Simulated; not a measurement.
# SiAs+ (singlet): one geometry, many settings at distance Si1–As2 = 2.871 Å

What do other methods and options give for SiAs+ (singlet) at this geometry, and how long do they take?

Computed with an electronic-structure code, Gaussian basis. Level: the settings change from run to run.

26 further runs of the same task are left out: 3 for a known fault of the program, 19 that didn't finish, 4 set aside as unsound or not needed.

### Step 1. The system

The geometry derives from a PBE0/def2-TZVP stationary point (not a proven minimum). One bond is set to the value named and the two fragments are kept rigid. No spin-orbit coupling is included. The filled d shell of As may be among the frozen orbitals whatever the setting's name suggests; the logs give the count.

2 atoms, charge 1, spin multiplicity 1.

Atoms are counted from 1 here; the program's logs count them from 0.

No contacts short enough for the rule that draws bonds.

### Step 2. CCSD(T)/cc-pVDZ

The input, in.yaml:

```yaml
crystal:
  periodic: [false, false, false]
  atoms:
    - {symbol: Si, position_ang: [0.000000, 0.000000, 0.000000]}
    - {symbol: As, position_ang: [0.000000, 0.000000, 2.871000]}
basis:
  gaussian: {orbitals: cc-pVDZ}
total_charge: 1
magnetization: {spin_polarized: false}
hamiltonian: {xc: {name: PBE0}}
correlation: {method: ccsd_t, electrons: outside_noble_gas, diis_vectors: 4}
output: {forces: true}
```

Started as:

```bash
$ dft run in.yaml --threads 1 --pin off --events-out ev --progress --plain --max-ram 2393MiB
```

Output, shortened:

```text
Functional definition: PBE0
  name "PBE0"
  cite "Adamo & Barone, J. Chem. Phys. 110, 6158 (1999) doi:10.1063/1.478522"
  cite "Perdew, Burke & Ernzerhof, Phys. Rev. Lett. 77, 3865 (1996) doi:10.1103/PhysRevLett.77.3865"
  parent pbe
[...]
514 factors; integrals over basis functions are off by at most 9.7e-4 eV
[...]
mean field -68694.91914025 eV, -2524.4917153155 hartree, gradient 6.9e-6 eV, S^2 0.000000; 2 other end points of the search recorded, 0 dependent functions left out; unrestricted orbitals would lower it
[...]
unrestricted determinant -68647.16029240 eV, -2522.7366100291 hartree, S^2 1.4687
19 core orbitals not correlated: weight in the atoms' cores, before any rotation towards them, 1.000 or more for the frozen orbitals, at most 0.000 for the correlated occupied ones
reference -68645.30214641 eV, -2522.6683244238 hartree; 4, 4 occupied and 22, 22 virtual orbitals, 514 factors
second order -4.62593694 eV of doubles, -0.22952744 eV of singles
cycle   1  -4.75820947 eV  change    7.8e-2 eV  update   2.1e-1
[...]
cycle  20  -5.32487424 eV  change    5.9e-8 eV  update   1.0e-6
perturbative correction -0.44558259 eV, -0.0163748581 hartree
[...]
Total energy: -68651.07260324 eV, -2522.8803848008 hartree
Atom 0 at     0.000000     0.000000     0.000000 Å, force    -0.000000     0.000000     2.011940 eV/Å
Atom 1 at     0.000000     0.000000     2.871000 Å, force    -0.000000    -0.000000    -2.011940 eV/Å
Dipole moment:     0.000000     0.000000    -0.690173 e Å
```

It took 3.1 s on 1 thread of Arm Neoverse V2, shared host.

From the report: correlation -5.7705 eV; T1 0.026; largest double amplitude 0.20. The orbitals are Kohn-Sham ones, so correlation energy and T1 don't compare with those on Hartree-Fock orbitals.

### Step 3. MP2 on RHF/def2-mTZVP

The input, in.yaml:

```yaml
crystal:
  periodic: [false, false, false]
  atoms:
    - {symbol: Si, position_ang: [0.000000, 0.000000, 0.000000]}
    - {symbol: As, position_ang: [0.000000, 0.000000, 2.871000]}
basis:
  gaussian: {orbitals: def2-mTZVP}
total_charge: 1
magnetization: {spin_polarized: false}
correlation: {method: mp2, electrons: outside_noble_gas}
accuracy: high
scf: {lower_state_search: off}
output: {forces: true}
```

Launched as before.

Output, shortened:

```text
Functional definition: HF
  name "HF"
  cite "Fock, Z. Phys. 61, 126 (1930) doi:10.1007/BF01340294"
  parent pbe
[...]
833 factors; integrals over basis functions are off by at most 4.6e-9 eV
[...]
mean field -68646.40911258 eV, -2522.7090046799 hartree, gradient 2.8e-8 eV, S^2 0.000000; 0 other end points of the search recorded, 0 dependent functions left out; unrestricted orbitals would lower it
19 core orbitals not correlated: weight in the atoms' cores, before any rotation towards them, 1.000 or more for the frozen orbitals, at most 0.000 for the correlated occupied ones
reference -68646.40911258 eV, -2522.7090046799 hartree; 4, 4 occupied and 35, 35 virtual orbitals, 833 factors
second order -3.79015428 eV of doubles, -0.00000000 eV of singles
[...]
Total energy: -68650.19926686 eV, -2522.8482902807 hartree
Atom 0 at     0.000000     0.000000     0.000000 Å, force    -0.000000    -0.000000     3.302858 eV/Å
Atom 1 at     0.000000     0.000000     2.871000 Å, force     0.000000     0.000000    -3.302858 eV/Å
Dipole moment:     0.000000    -0.000000    -1.024256 e Å
Checks for a lower state left out: starts, cluster_reference, orbital_swaps, neighbouring_geometries, increment
```

Wall time 1.4 s (1 thread of Arm Neoverse V2, shared host).

### Step 4. NEVPT2(6,7)/cc-pVDZ

The input, in.yaml:

```yaml
crystal:
  periodic: [false, false, false]
  atoms:
    - {symbol: Si, position_ang: [0.000000, 0.000000, 0.000000]}
    - {symbol: As, position_ang: [0.000000, 0.000000, 2.871000]}
basis:
  gaussian: {orbitals: cc-pVDZ}
total_charge: 1
correlation: {method: sc_nevpt2, electrons: outside_noble_gas, active_space: {window: {electrons: 6, orbitals: 7}}}
output: {forces: true}
```

The command is unchanged.

Output, shortened:

```text
Functional definition: HF
  name "HF"
  cite "Fock, Z. Phys. 61, 126 (1930) doi:10.1007/BF01340294"
  parent pbe
[...]
514 factors; integrals over basis functions are off by at most 9.7e-4 eV
[...]
mean field -68645.80881617 eV, -2522.6869441937 hartree, gradient 2.4e-6 eV, S^2 0.000000; 5 other end points of the search recorded, 0 dependent functions left out; unrestricted orbitals would lower it
reference -68645.80881617 eV, -2522.6869441937 hartree; 23, 23 occupied and 22, 22 virtual orbitals, 514 factors
state -68648.17414341 eV, -2522.7738683668 hartree
state -68648.17414341 eV, -2522.7738683668 hartree; corrected -68650.72232008 eV, -2522.8675121322 hartree
[...]
Total energy: -68650.72232008 eV, -2522.8675121322 hartree
Atom 0 at     0.000000     0.000000     0.000000 Å, force     0.000000     0.000000     1.981824 eV/Å
Atom 1 at     0.000000     0.000000     2.871000 Å, force    -0.000000    -0.000000    -1.981824 eV/Å
Dipole moment:    -0.000000     0.000000    -0.893901 e Å
```

Run time: 5.5 s. Hardware: 1 thread of Arm Neoverse V2, shared host.

From the report: 321 determinants; active occupations 1.95, 1.88, 1.49, 0.39, 0.15, 0.10, 0.05.

### Step 5. CCSD/cc-pVDZ

in.yaml: that of step 4 with these lines changed.

```diff
@@ -8,3 +8,5 @@
 total_charge: 1
-correlation: {method: sc_nevpt2, electrons: outside_noble_gas, active_space: {window: {electrons: 6, orbitals: 7}}}
+magnetization: {spin_polarized: false}
+hamiltonian: {xc: {name: PBE}}
+correlation: {method: ccsd, electrons: valence, diis_vectors: 1}
 output: {forces: true}
```

The command is unchanged.

Output, shortened:

```text
Functional definition: PBE
  name "PBE"
  cite "Perdew, Burke & Ernzerhof, Phys. Rev. Lett. 77, 3865 (1996) doi:10.1103/PhysRevLett.77.3865"
  parent pbe
[...]
514 factors; integrals over basis functions are off by at most 9.7e-4 eV
[...]
mean field -68692.89083783 eV, -2524.4171765767 hartree, gradient 2.3e-6 eV, S^2 0.000000; 7 other end points of the search recorded, 0 dependent functions left out; unrestricted orbitals would lower it
[...]
unrestricted determinant -68647.16029242 eV, -2522.7366100300 hartree, S^2 1.4686
14 core orbitals not correlated: weight in the atoms' cores, before any rotation towards them, 1.000 or more for the frozen orbitals, at most 0.000 for the correlated occupied ones
reference -68644.93620353 eV, -2522.6548762706 hartree; 9, 9 occupied and 22, 22 virtual orbitals, 514 factors
second order -5.35637278 eV of doubles, -0.56300462 eV of singles
cycle   1  -5.48558600 eV  change    3.1e-1 eV  update   2.2e-1
[...]
cycle  37  -6.11320579 eV  change    2.3e-7 eV  update   5.6e-7
WARN: the results are in doubt because among natural orbitals full CI differs from the method by -0.209 eV
[...]
Total energy: -68651.04940932 eV, -2522.8795324399 hartree
Atom 0 at     0.000000     0.000000     0.000000 Å, force    -0.000000    -0.000000     2.585039 eV/Å
Atom 1 at     0.000000     0.000000     2.871000 Å, force    -0.000000    -0.000000    -2.585039 eV/Å
Dipole moment:    -0.000000     0.000000    -0.769034 e Å
In doubt: among natural orbitals full CI differs from the method by -0.209 eV
```

Wall time 5 s (1 thread of Arm Neoverse V2, shared host).

From the report: correlation -6.1132 eV; T1 0.015; largest double amplitude 0.21. The orbitals are Kohn-Sham ones, so correlation energy and T1 don't compare with those on Hartree-Fock orbitals. Mind the lines of doubt at the end of the log.

### Step 6. CCSDT on RHF/def2-SVP

The input, in.yaml:

```yaml
crystal:
  periodic: [false, false, false]
  atoms:
    - {symbol: Si, position_ang: [0.000000, 0.000000, 0.000000]}
    - {symbol: As, position_ang: [0.000000, 0.000000, 2.871000]}
basis:
  gaussian: {orbitals: def2-SVP}
total_charge: 1
magnetization: {spin_polarized: false}
correlation: {method: ccsdt, electrons: outside_noble_gas}
accuracy: high
scf: {lower_state_search: light}
output: {forces: true}
```

The command is unchanged.

Output, shortened:

```text
Functional definition: HF
  name "HF"
  cite "Fock, Z. Phys. 61, 126 (1930) doi:10.1007/BF01340294"
  parent pbe
[...]
768 factors; integrals over basis functions are off by at most 4.5e-9 eV
[...]
mean field -68636.36479716 eV, -2522.3398828966 hartree, gradient 1.7e-8 eV, S^2 0.000000; 6 other end points of the search recorded, 0 dependent functions left out; unrestricted orbitals would lower it
[...]
determinant -68636.36479716 eV, -2522.3398828966 hartree, with singles and doubles -68641.38438434 eV, -2522.5243493232 hartree
determinant -68633.64191935 eV, -2522.2398189828 hartree, with singles and doubles -68639.30280947 eV, -2522.4478528575 hartree
[...]
unrestricted determinant -68637.93019255 eV, -2522.3974101160 hartree, S^2 2.0037
19 core orbitals not correlated: weight in the atoms' cores, before any rotation towards them, 1.000 or more for the frozen orbitals, at most 0.000 for the correlated occupied ones
reference -68636.36479716 eV, -2522.3398828966 hartree; 4, 4 occupied and 27, 27 virtual orbitals, 768 factors
second order -3.81870584 eV of doubles, -0.00000000 eV of singles
cycle   1  -4.40872119 eV  change   -5.9e-1 eV  update   1.7e-1
[...]
cycle  51  -5.52682770 eV  change   2.1e-10 eV  update  3.2e-10
[...]
Total energy: -68641.89162486 eV, -2522.5429900682 hartree
Atom 0 at     0.000000     0.000000     0.000000 Å, force    -0.000000     0.000000     2.057965 eV/Å
Atom 1 at     0.000000     0.000000     2.871000 Å, force     0.000000    -0.000000    -2.057965 eV/Å
Dipole moment:    -0.000000     0.000000    -0.772211 e Å
```

Wall time 31 s (1 thread of Arm Neoverse V2, shared host).

From the report: correlation -5.5268 eV; T1 0.114; largest double amplitude 0.39.

### Step 7. BCCD on UHF/6-31G

The input, in.yaml:

```yaml
crystal:
  periodic: [false, false, false]
  atoms:
    - {symbol: Si, position_ang: [0.000000, 0.000000, 0.000000]}
    - {symbol: As, position_ang: [0.000000, 0.000000, 2.871000]}
basis:
  gaussian: {orbitals: 6-31G, fitting: {mean_field: def2-universal-jkfit}}
total_charge: 1
magnetization: {spin_polarized: true, initial_magnetization: 0}
correlation: {method: bccd, electrons: outside_noble_gas}
```

The command is unchanged.

Output, shortened:

```text
Functional definition: HF
  name "HF"
  cite "Fock, Z. Phys. 61, 126 (1930) doi:10.1007/BF01340294"
  parent pbe
[...]
394 factors; integrals over basis functions are off by at most 4.6e-3 eV
[...]
mean field -68638.03660763 eV, -2522.4013207983 hartree, gradient 8.7e-6 eV, S^2 1.970429; 39 other end points of the search recorded, 0 dependent functions left out
determinant -68638.03660763 eV, -2522.4013207983 hartree, with singles and doubles -68639.86762642 eV, -2522.4686094977 hartree
determinant -68637.61323796 eV, -2522.3857622497 hartree, with singles and doubles -68640.23605287 eV, -2522.4821489200 hartree
determinant -68637.57559757 eV, -2522.3843789911 hartree, with singles and doubles -68640.30779869 eV, -2522.4847855300 hartree
determinant -68637.55783316 eV, -2522.3837261611 hartree, with singles and doubles -68639.69996206 eV, -2522.4624479460 hartree
[...]
determinant -68637.54556079 eV, -2522.3832751598 hartree, with singles and doubles -68640.40182930 eV, -2522.4882410913 hartree
determinant -68637.47332244 eV, -2522.3806204492 hartree, with singles and doubles -68640.15495468 eV, -2522.4791686165 hartree
determinant -68637.37023446 eV, -2522.3768320359 hartree, with singles and doubles -68640.23806095 eV, -2522.4822227156 hartree
19 core orbitals not correlated: weight in the atoms' cores, before any rotation towards them, 1.000 or more for the frozen orbitals, at most 0.000 for the correlated occupied ones
reference -68637.54556081 eV, -2522.3832751604 hartree; 4, 4 occupied and 19, 19 virtual orbitals, 394 factors
second order -1.73103764 eV of doubles, -0.00000000 eV of singles
cycle   1  -2.81261183 eV  change    4.4e-2 eV  update   4.3e-2
[...]
cycle  18  -2.74832900 eV  change    2.2e-6 eV  update   1.4e-6
WARN: the results are in doubt because among natural orbitals full CI differs from the method by +0.437 eV
Total energy: -68640.29388981 eV, -2522.4842743883 hartree
In doubt: among natural orbitals full CI differs from the method by +0.437 eV
```

Wall time 28 s (1 thread of Arm Neoverse V2, shared host).

From the report: ⟨S²⟩ of the determinant 1.000 (pure singlet: 0.00); correlation -2.7483 eV; largest double amplitude 0.21. The determinant is far from a pure spin state, so its energy mixes those of several spin states (harmless only where they are near-degenerate, as at dissociation). Mind the lines of doubt at the end of the log.

### Step 8. All runs side by side

 † marks a result that the program doubts.

```csv
level,correlated,functions,energy (eV),time
CCSD(T)/cc-pVDZ (on PBE0 orbitals),outside noble gas,45,-68651.0726,3.1 s
MP2 on RHF/def2-mTZVP,outside noble gas,58,-68650.1993,1.4 s
"NEVPT2(6,7)/cc-pVDZ",outside noble gas,45,-68650.7223,5.5 s
CCSD/cc-pVDZ (on PBE orbitals) †,valence,45,-68651.0494,5 s
CCSDT on RHF/def2-SVP,outside noble gas,50,-68641.8916,31 s
BCCD on UHF/6-31G †,outside noble gas,42,-68640.2939,28 s
```

### Step 9. Summary of results

```
quantity                         value
    runs                             6
quickest  MP2 on RHF/def2-mTZVP, 1.4 s
 slowest   CCSDT on RHF/def2-SVP, 31 s
```

**Reading.** Total energies in different bases, with other cores or another treatment of relativity can't be set against each other. CCSDT on RHF/def2-SVP took 22 times as long as MP2 on RHF/def2-mTZVP; the jobs differ in more than the method.
